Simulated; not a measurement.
# H₄N₂O₂W: a few dozen steps of dynamics

What does H₄N₂O₂W do in its first 40 fs with a Nosé-Hoover thermostat, with the temperature set to 1000 K?

Program: an electronic-structure code, Gaussian basis. Level of theory: r2SCAN/def2-SVP with D3(BJ) with three-body dispersion. These are calculated values, not measurements.

## (1) The relaxed structure

An earlier PBE0-D4 in a triple-zeta def2 set relaxation fixed the geometry. W takes the def2 core potential; no spin-orbit term is included.

SMILES `[NH2][W]([NH2])(=[O])=[O]`, 9 atoms, charge 0, spin multiplicity 1.

Atoms are counted from 1 here; the program's logs count them from 0.

Bond lengths: N1–W2 1.946 Å, N1–H6 1.008 Å, N1–H7 1.008 Å, W2–N3 1.946 Å, W2–O4 1.711 Å, W2–O5 1.711 Å, N3–H8 1.008 Å, N3–H9 1.008 Å. Angles: W2–N1–H6 123.8°, W2–N1–H7 123.8°, H6–N1–H7 111.7°, N1–W2–N3 111.8°, N1–W2–O4 107.8°, N1–W2–O5 107.8°, N3–W2–O4 107.8°, N3–W2–O5 107.8°, O4–W2–O5 113.8°, W2–N3–H8 123.8°, W2–N3–H9 123.8°, H8–N3–H9 111.7°.

## (2) Dynamics

Contents of in.yaml:

```yaml
crystal:
  periodic: [false, false, false]
  atoms:
    - {symbol: N, position_ang: [-1.093028, 1.224570, -0.336675]}
    - {symbol: W, position_ang: [0.312006, -0.106475, -0.539790]}
    - {symbol: N, position_ang: [0.641192, -1.070374, 1.118398]}
    - {symbol: O, position_ang: [-0.206391, -1.240687, -1.710838]}
    - {symbol: O, position_ang: [1.752463, 0.713082, -0.963984]}
    - {symbol: H, position_ang: [-0.920512, 2.196046, -0.130107]}
    - {symbol: H, position_ang: [-2.060800, 1.058706, -0.564943]}
    - {symbol: H, position_ang: [0.217358, -1.956086, 1.346608]}
    - {symbol: H, position_ang: [1.357713, -0.818773, 1.781340]}
basis:
  gaussian: {orbitals: def2-SVP}
magnetization: {spin_polarized: true, initial_magnetization: 0}
hamiltonian: {xc: {name: r2SCAN}, dispersion: d3bjatm}
md: {timestep: 2 fs, n_steps: 20, ensemble: nvt_nose_hoover, temperature: 1000, initial_velocities: maxwell_boltzmann, seed: 289}
```

Run with:

```bash
$ dft run in.yaml --threads 4 --pin off --events-out ev --progress --plain --max-ram 10444MiB
```

The program printed:

```text
Functional definition: r2SCAN
  name "r2SCAN"
  cite "Furness, Kaplan, Ning, Perdew & Sun, J. Phys. Chem. Lett. 11, 8208 (2020) doi:10.1021/acs.jpclett.0c02405"
  cite "Furness, Kaplan, Ning, Perdew & Sun, J. Phys. Chem. Lett. 11, 9248 (2020) doi:10.1021/acs.jpclett.0c03077"
  parent r2scan
  parameter k0 = 0.174
  parameter k1 = 0.065
  parameter a1 = 4.9479
  exchange = r2scan_x(k0 = k0, k1 = k1, a1 = a1)
  correlation = r2scan_c
1169 factors; their error is unknown
mean field evaluation 1: about -8937.6496 eV, gradient 8.0e1 eV
mean field evaluation 2: about -8760.8880 eV, gradient 2.1e2 eV
mean field evaluation 4: about -8960.4112 eV, gradient 1.7e1 eV
mean field evaluation 8: about -8961.6125 eV, gradient 1.2e-1 eV
mean field evaluation 16: about -8961.5545 eV, gradient 2.0e-3 eV
mean field -8961.55451968 eV, -329.3310542383 hartree, gradient 3.0e-5 eV, S^2 0.000000; 0 other end points of the search recorded, 0 dependent functions left out
the calculation of the forces begins
reference -8961.55455449 eV, -329.3310555175 hartree; 24, 24 occupied and 84, 84 virtual orbitals, 1169 factors
md step     0: t =     0.00 fs  T =  1000.0 K  F+E_penalty+E_count = -8961.60762074 eV  E_kin = 0.904820 eV  conserved = -8960.70280074 eV  (36 SCF iters)
these checks for a lower state are left out or cut short: starts, cluster_reference, orbital_swaps, neighbouring_geometries, increment
1169 factors; their error is unknown
mean field -8961.20150667 eV, -329.3180812494 hartree, gradient 1.1e-5 eV, S^2 0.000000; 0 other end points of the search recorded, 0 dependent functions left out
the calculation of the forces begins
reference -8961.20154100 eV, -329.3180825112 hartree; 24, 24 occupied and 84, 84 virtual orbitals, 1169 factors
md step     1: t =     2.00 fs  T =   759.2 K  F+E_penalty+E_count = -8961.25428300 eV  E_kin = 0.686947 eV  conserved = -8960.56735273 eV  (42 SCF iters, 19 dispersion substeps)
these checks for a lower state are left out or cut short: starts, cluster_reference, orbital_swaps, neighbouring_geometries, increment
1169 factors; their error is unknown
mean field evaluation 32: about -8961.1809 eV, gradient 5.0e-3 eV
mean field -8961.12318374 eV, -329.3152029349 hartree, gradient 1.2e-5 eV, S^2 0.000000; 0 other end points of the search recorded, 0 dependent functions left out
the calculation of the forces begins
reference -8961.12321801 eV, -329.3152041943 hartree; 24, 24 occupied and 84, 84 virtual orbitals, 1169 factors
md step     2: t =     4.00 fs  T =   669.0 K  F+E_penalty+E_count = -8961.17578768 eV  E_kin = 0.605348 eV  conserved = -8960.57058422 eV  (44 SCF iters, 19 dispersion substeps)
these checks for a lower state are left out or cut short: starts, cluster_reference, orbital_swaps, neighbouring_geometries, increment
1169 factors; their error is unknown
mean field -8961.23190238 eV, -329.3191982712 hartree, gradient 1.4e-5 eV, S^2 0.000000; 0 other end points of the search recorded, 0 dependent functions left out
the calculation of the forces begins
reference -8961.23193704 eV, -329.3191995451 hartree; 24, 24 occupied and 84, 84 virtual orbitals, 1169 factors
md step     3: t =     6.00 fs  T =   649.4 K  F+E_penalty+E_count = -8961.28456582 eV  E_kin = 0.587614 eV  conserved = -8960.69737006 eV  (45 SCF iters, 19 dispersion substeps)
these checks for a lower state are left out or cut short: starts, cluster_reference, orbital_swaps, neighbouring_geometries, increment
1169 factors; their error is unknown
mean field -8960.73881041 eV, -329.3010774758 hartree, gradient 1.4e-5 eV, S^2 0.000000; 0 other end points of the search recorded, 0 dependent functions left out
the calculation of the forces begins
reference -8960.73884533 eV, -329.3010787589 hartree; 24, 24 occupied and 84, 84 virtual orbitals, 1169 factors
md step     4: t =     8.00 fs  T =   416.4 K  F+E_penalty+E_count = -8960.79156177 eV  E_kin = 0.376749 eV  conserved = -8960.41558894 eV  (44 SCF iters, 19 dispersion substeps)
these checks for a lower state are left out or cut short: starts, cluster_reference, orbital_swaps, neighbouring_geometries, increment
1169 factors; their error is unknown
mean field -8960.85265969 eV, -329.3052613596 hartree, gradient 1.5e-5 eV, S^2 0.000000; 0 other end points of the search recorded, 0 dependent functions left out
the calculation of the forces begins
reference -8960.85269425 eV, -329.3052626295 hartree; 24, 24 occupied and 84, 84 virtual orbitals, 1169 factors
md step     5: t =    10.00 fs  T =   620.6 K  F+E_penalty+E_count = -8960.90526444 eV  E_kin = 0.561568 eV  conserved = -8960.34503812 eV  (45 SCF iters, 19 dispersion substeps)
these checks for a lower state are left out or cut short: starts, cluster_reference, orbital_swaps, neighbouring_geometries, increment
1169 factors; their error is unknown
mean field evaluation 64: about -8960.4137 eV, gradient 2.4e-1 eV
mean field -8960.41427501 eV, -329.2891510196 hartree, gradient 1.5e-5 eV, S^2 0.000000; 0 other end points of the search recorded, 0 dependent functions left out
the calculation of the forces begins
reference -8960.41430931 eV, -329.2891522802 hartree; 24, 24 occupied and 84, 84 virtual orbitals, 1169 factors
md step     6: t =    12.00 fs  T =   209.4 K  F+E_penalty+E_count = -8960.46698089 eV  E_kin = 0.189489 eV  conserved = -8960.27939590 eV  (39 SCF iters, 19 dispersion substeps)
these checks for a lower state are left out or cut short: starts, cluster_reference, orbital_swaps, neighbouring_geometries, increment
1169 factors; their error is unknown
mean field -8960.84018982 eV, -329.3048031004 hartree, gradient 1.3e-5 eV, S^2 0.000000; 0 other end points of the search recorded, 0 dependent functions left out
the calculation of the forces begins
reference -8960.84022434 eV, -329.3048043690 hartree; 24, 24 occupied and 84, 84 virtual orbitals, 1169 factors
md step     7: t =    14.00 fs  T =   608.5 K  F+E_penalty+E_count = -8960.89291698 eV  E_kin = 0.550597 eV  conserved = -8960.34502585 eV  (39 SCF iters, 19 dispersion substeps)
these checks for a lower state are left out or cut short: starts, cluster_reference, orbital_swaps, neighbouring_geometries, increment
1169 factors; their error is unknown
mean field -8960.70723624 eV, -329.2999171461 hartree, gradient 1.3e-5 eV, S^2 0.000000; 0 other end points of the search recorded, 0 dependent functions left out
the calculation of the forces begins
reference -8960.70727114 eV, -329.2999184290 hartree; 24, 24 occupied and 84, 84 virtual orbitals, 1169 factors
md step     8: t =    16.00 fs  T =   369.9 K  F+E_penalty+E_count = -8960.76024919 eV  E_kin = 0.334707 eV  conserved = -8960.42934084 eV  (43 SCF iters, 19 dispersion substeps)
these checks for a lower state are left out or cut short: starts, cluster_reference, orbital_swaps, neighbouring_geometries, increment
1169 factors; their error is unknown
mean field -8961.09223862 eV, -329.3140657227 hartree, gradient 1.8e-5 eV, S^2 0.000000; 0 other end points of the search recorded, 0 dependent functions left out
the calculation of the forces begins
reference -8961.09227334 eV, -329.3140669989 hartree; 24, 24 occupied and 84, 84 virtual orbitals, 1169 factors
md step     9: t =    18.00 fs  T =   520.9 K  F+E_penalty+E_count = -8961.14529135 eV  E_kin = 0.471323 eV  conserved = -8960.67897039 eV  (38 SCF iters, 19 dispersion substeps)
these checks for a lower state are left out or cut short: starts, cluster_reference, orbital_swaps, neighbouring_geometries, increment
1169 factors; their error is unknown
mean field evaluation 96: about -8960.9749 eV, gradient 9.5e-4 eV
mean field -8960.97492775 eV, -329.3097546278 hartree, gradient 1.0e-5 eV, S^2 0.000000; 0 other end points of the search recorded, 0 dependent functions left out
the calculation of the forces begins
reference -8960.97496191 eV, -329.3097558832 hartree; 24, 24 occupied and 84, 84 virtual orbitals, 1169 factors
md step    10: t =    20.00 fs  T =   511.1 K  F+E_penalty+E_count = -8961.02786372 eV  E_kin = 0.462430 eV  conserved = -8960.57201307 eV  (44 SCF iters, 19 dispersion substeps)
these checks for a lower state are left out or cut short: starts, cluster_reference, orbital_swaps, neighbouring_geometries, increment
1169 factors; their error is unknown
mean field -8960.88686435 eV, -329.3065183578 hartree, gradient 1.0e-5 eV, S^2 0.000000; 0 other end points of the search recorded, 0 dependent functions left out
the calculation of the forces begins
reference -8960.88689822 eV, -329.3065196024 hartree; 24, 24 occupied and 84, 84 virtual orbitals, 1169 factors
md step    11: t =    22.00 fs  T =   441.0 K  F+E_penalty+E_count = -8960.93976319 eV  E_kin = 0.399038 eV  conserved = -8960.54893298 eV  (38 SCF iters, 19 dispersion substeps)
these checks for a lower state are left out or cut short: starts, cluster_reference, orbital_swaps, neighbouring_geometries, increment
1169 factors; their error is unknown
mean field -8961.19606977 eV, -329.3178814472 hartree, gradient 1.1e-5 eV, S^2 0.000000; 0 other end points of the search recorded, 0 dependent functions left out
the calculation of the forces begins
reference -8961.19610382 eV, -329.3178826985 hartree; 24, 24 occupied and 84, 84 virtual orbitals, 1169 factors
md step    12: t =    24.00 fs  T =   654.0 K  F+E_penalty+E_count = -8961.24902986 eV  E_kin = 0.591786 eV  conserved = -8960.66755360 eV  (43 SCF iters, 19 dispersion substeps)
these checks for a lower state are left out or cut short: starts, cluster_reference, orbital_swaps, neighbouring_geometries, increment
1169 factors; their error is unknown
mean field -8960.62141145 eV, -329.2967631435 hartree, gradient 9.2e-6 eV, S^2 0.000000; 0 other end points of the search recorded, 0 dependent functions left out
the calculation of the forces begins
reference -8960.62144564 eV, -329.2967644001 hartree; 24, 24 occupied and 84, 84 virtual orbitals, 1169 factors
md step    13: t =    26.00 fs  T =   402.7 K  F+E_penalty+E_count = -8960.67442651 eV  E_kin = 0.364349 eV  conserved = -8960.32256083 eV  (43 SCF iters, 19 dispersion substeps)
these checks for a lower state are left out or cut short: starts, cluster_reference, orbital_swaps, neighbouring_geometries, increment
1169 factors; their error is unknown
mean field evaluation 128: about -8960.9235 eV, gradient 1.1e-5 eV
mean field -8960.92349415 eV, -329.3078644778 hartree, gradient 1.1e-5 eV, S^2 0.000000; 0 other end points of the search recorded, 0 dependent functions left out
the calculation of the forces begins
reference -8960.92352777 eV, -329.3078657136 hartree; 24, 24 occupied and 84, 84 virtual orbitals, 1169 factors
md step    14: t =    28.00 fs  T =   712.4 K  F+E_penalty+E_count = -8960.97620915 eV  E_kin = 0.644588 eV  conserved = -8960.34664530 eV  (43 SCF iters, 19 dispersion substeps)
these checks for a lower state are left out or cut short: starts, cluster_reference, orbital_swaps, neighbouring_geometries, increment
1169 factors; their error is unknown
mean field -8960.51156025 eV, -329.2927261863 hartree, gradient 1.4e-5 eV, S^2 0.000000; 0 other end points of the search recorded, 0 dependent functions left out
the calculation of the forces begins
reference -8960.51159358 eV, -329.2927274112 hartree; 24, 24 occupied and 84, 84 virtual orbitals, 1169 factors
md step    15: t =    30.00 fs  T =   350.3 K  F+E_penalty+E_count = -8960.56419999 eV  E_kin = 0.316919 eV  conserved = -8960.26485548 eV  (44 SCF iters, 19 dispersion substeps)
these checks for a lower state are left out or cut short: starts, cluster_reference, orbital_swaps, neighbouring_geometries, increment
1169 factors; their error is unknown
mean field -8960.98425075 eV, -329.3100972419 hartree, gradient 1.3e-5 eV, S^2 0.000000; 0 other end points of the search recorded, 0 dependent functions left out
the calculation of the forces begins
reference -8960.98428449 eV, -329.3100984816 hartree; 24, 24 occupied and 84, 84 virtual orbitals, 1169 factors
md step    16: t =    32.00 fs  T =   803.8 K  F+E_penalty+E_count = -8961.03684106 eV  E_kin = 0.727309 eV  conserved = -8960.33015529 eV  (42 SCF iters, 19 dispersion substeps)
these checks for a lower state are left out or cut short: starts, cluster_reference, orbital_swaps, neighbouring_geometries, increment
1169 factors; their error is unknown
mean field -8960.87858399 eV, -329.3062140601 hartree, gradient 1.0e-5 eV, S^2 0.000000; 0 other end points of the search recorded, 0 dependent functions left out
the calculation of the forces begins
reference -8960.87861847 eV, -329.3062153269 hartree; 24, 24 occupied and 84, 84 virtual orbitals, 1169 factors
1169 factors; their error is unknown
mean field evaluation 160: about -8960.4669 eV, gradient 9.7e0 eV
mean field -8960.87858399 eV, -329.3062140601 hartree, gradient 1.2e-5 eV, S^2 0.000000; 1 other end points of the search recorded, 0 dependent functions left out
the calculation of the forces begins
reference -8960.87861847 eV, -329.3062153269 hartree; 24, 24 occupied and 84, 84 virtual orbitals, 1169 factors
md step    17: t =    34.00 fs  T =   612.0 K  F+E_penalty+E_count = -8960.93139720 eV  E_kin = 0.553783 eV  conserved = -8960.40211440 eV  (36 SCF iters, 19 dispersion substeps)
these checks for a lower state are left out or cut short: starts, cluster_reference, orbital_swaps, neighbouring_geometries, increment
1169 factors; their error is unknown
mean field -8961.19145890 eV, -329.3177120009 hartree, gradient 9.3e-6 eV, S^2 0.000000; 0 other end points of the search recorded, 0 dependent functions left out
the calculation of the forces begins
reference -8961.19149334 eV, -329.3177132666 hartree; 24, 24 occupied and 84, 84 virtual orbitals, 1169 factors
md step    18: t =    36.00 fs  T =   666.5 K  F+E_penalty+E_count = -8961.24413501 eV  E_kin = 0.603063 eV  conserved = -8960.66926569 eV  (44 SCF iters, 19 dispersion substeps)
these checks for a lower state are left out or cut short: starts, cluster_reference, orbital_swaps, neighbouring_geometries, increment
1169 factors; their error is unknown
mean field -8960.92799009 eV, -329.3080297006 hartree, gradient 1.6e-5 eV, S^2 0.000000; 0 other end points of the search recorded, 0 dependent functions left out
the calculation of the forces begins
reference -8960.92802419 eV, -329.3080309539 hartree; 24, 24 occupied and 84, 84 virtual orbitals, 1169 factors
md step    19: t =    38.00 fs  T =   474.8 K  F+E_penalty+E_count = -8960.98044888 eV  E_kin = 0.429619 eV  conserved = -8960.58248377 eV  (43 SCF iters, 19 dispersion substeps)
these checks for a lower state are left out or cut short: starts, cluster_reference, orbital_swaps, neighbouring_geometries, increment
1169 factors; their error is unknown
mean field evaluation 192: about -8960.9129 eV, gradient 2.8e-1 eV
mean field -8960.86119113 eV, -329.3055748840 hartree, gradient 1.4e-5 eV, S^2 0.000000; 0 other end points of the search recorded, 0 dependent functions left out
the calculation of the forces begins
reference -8960.86122529 eV, -329.3055761396 hartree; 24, 24 occupied and 84, 84 virtual orbitals, 1169 factors
1169 factors; their error is unknown
mean field -8960.86119113 eV, -329.3055748840 hartree, gradient 1.7e-5 eV, S^2 0.000000; 1 other end points of the search recorded, 0 dependent functions left out
the calculation of the forces begins
reference -8960.86122529 eV, -329.3055761396 hartree; 24, 24 occupied and 84, 84 virtual orbitals, 1169 factors
md step    20: t =    40.00 fs  T =   420.0 K  F+E_penalty+E_count = -8960.91362880 eV  E_kin = 0.379995 eV  conserved = -8960.56818515 eV  (40 SCF iters, 19 dispersion substeps)
Total energy: -8960.91366297 eV, -329.3075031886 hartree
Atom 0 at    -1.136618     1.293270    -0.481374 Å, force     1.099915    -1.509009     0.281339 eV/Å
Atom 1 at     0.309352    -0.110161    -0.514248 Å, force    -0.645903     0.702367    -4.860643 eV/Å
Atom 2 at     0.706715    -1.116917     1.035739 Å, force     1.323010    -1.922132     4.611690 eV/Å
Atom 3 at    -0.237386    -1.230873    -1.784549 Å, force     0.753807     1.622184     2.117084 eV/Å
Atom 4 at     1.784097     0.721337    -0.979156 Å, force    -1.366270    -0.810766     0.767112 eV/Å
Atom 5 at    -1.044443     2.252811    -0.157072 Å, force    -0.311564    -0.062525    -0.078205 eV/Å
Atom 6 at    -2.075563     0.957784    -0.704640 Å, force     0.008434     0.550549     0.132599 eV/Å
Atom 7 at     0.358048    -2.015090     1.616555 Å, force     0.988402     2.783115    -1.960542 eV/Å
Atom 8 at     1.524870    -0.638003     1.589814 Å, force    -1.849830    -1.353782    -1.010432 eV/Å
Dipole moment:    -0.409921     0.085146     1.058759 e Å
```

Run time: 99 s. Hardware: 4 threads of Arm Neoverse V1, shared host.

## (3) Frames and traces

Step by step, with energies from the first frame:

```csv
time (fs),T (K),potential (meV),conserved (meV),N3–H8 (Å)
0.0,1000,0.0,0.00,1.008
2.0,759,353.3,135.45,1.159
4.0,669,431.8,132.22,1.147
6.0,649,323.1,5.43,0.986
8.0,416,816.1,287.21,0.905
10.0,621,702.4,357.76,1.143
12.0,209,1140.6,423.40,1.240
14.0,609,714.7,357.77,1.143
16.0,370,847.4,273.46,0.905
18.0,521,462.3,23.83,0.980
20.0,511,579.8,130.79,1.143
22.0,441,667.9,153.87,1.162
24.0,654,358.6,35.25,1.027
26.0,403,933.2,380.24,0.890
28.0,712,631.4,356.16,1.127
30.0,350,1043.4,437.95,1.230
32.0,804,570.8,372.65,1.135
34.0,612,676.2,300.69,0.896
36.0,667,363.5,33.53,1.000
38.0,475,627.2,120.32,1.139
40.0,420,694.0,134.62,1.125
```

Positions (Å) and forces (eV/Å) at 40.0 fs:

```xyz
9

N    -1.137    1.293   -0.481    1.100   -1.509    0.281
W     0.309   -0.110   -0.514   -0.646    0.702   -4.861
N     0.707   -1.117    1.036    1.323   -1.922    4.612
O    -0.237   -1.231   -1.785    0.754    1.622    2.117
O     1.784    0.721   -0.979   -1.366   -0.811    0.767
H    -1.044    2.253   -0.157   -0.312   -0.063   -0.078
H    -2.076    0.958   -0.705    0.008    0.551    0.133
H     0.358   -2.015    1.617    0.988    2.783   -1.961
H     1.525   -0.638    1.590   -1.850   -1.354   -1.010
```

## (4) Summary of results

```
                              quantity                          value
                                length             20 steps of 2.0 fs
     temperature, first and last frame                    1000, 420 K
              temperature, second half  mean 550 K, from 350 to 804 K
                swing of the potential                       1141 meV
largest change of the conserved energy                     437.95 meV
                        range of N3–H8               0.890 to 1.240 Å
```

What this shows: From 1000 K at the start the temperature swings between 209 and 1000 K: with 9 atoms it has no steady value yet; starting near a minimum, about half of the kinetic energy flows into the potential. The conserved energy moves by 437.95 meV, 38.4 % of the potential's swing: the step is long for the fastest motion. N3–H8 swings most, by 0.35 Å; no bond breaks. A run of 40 fs gives no averages.
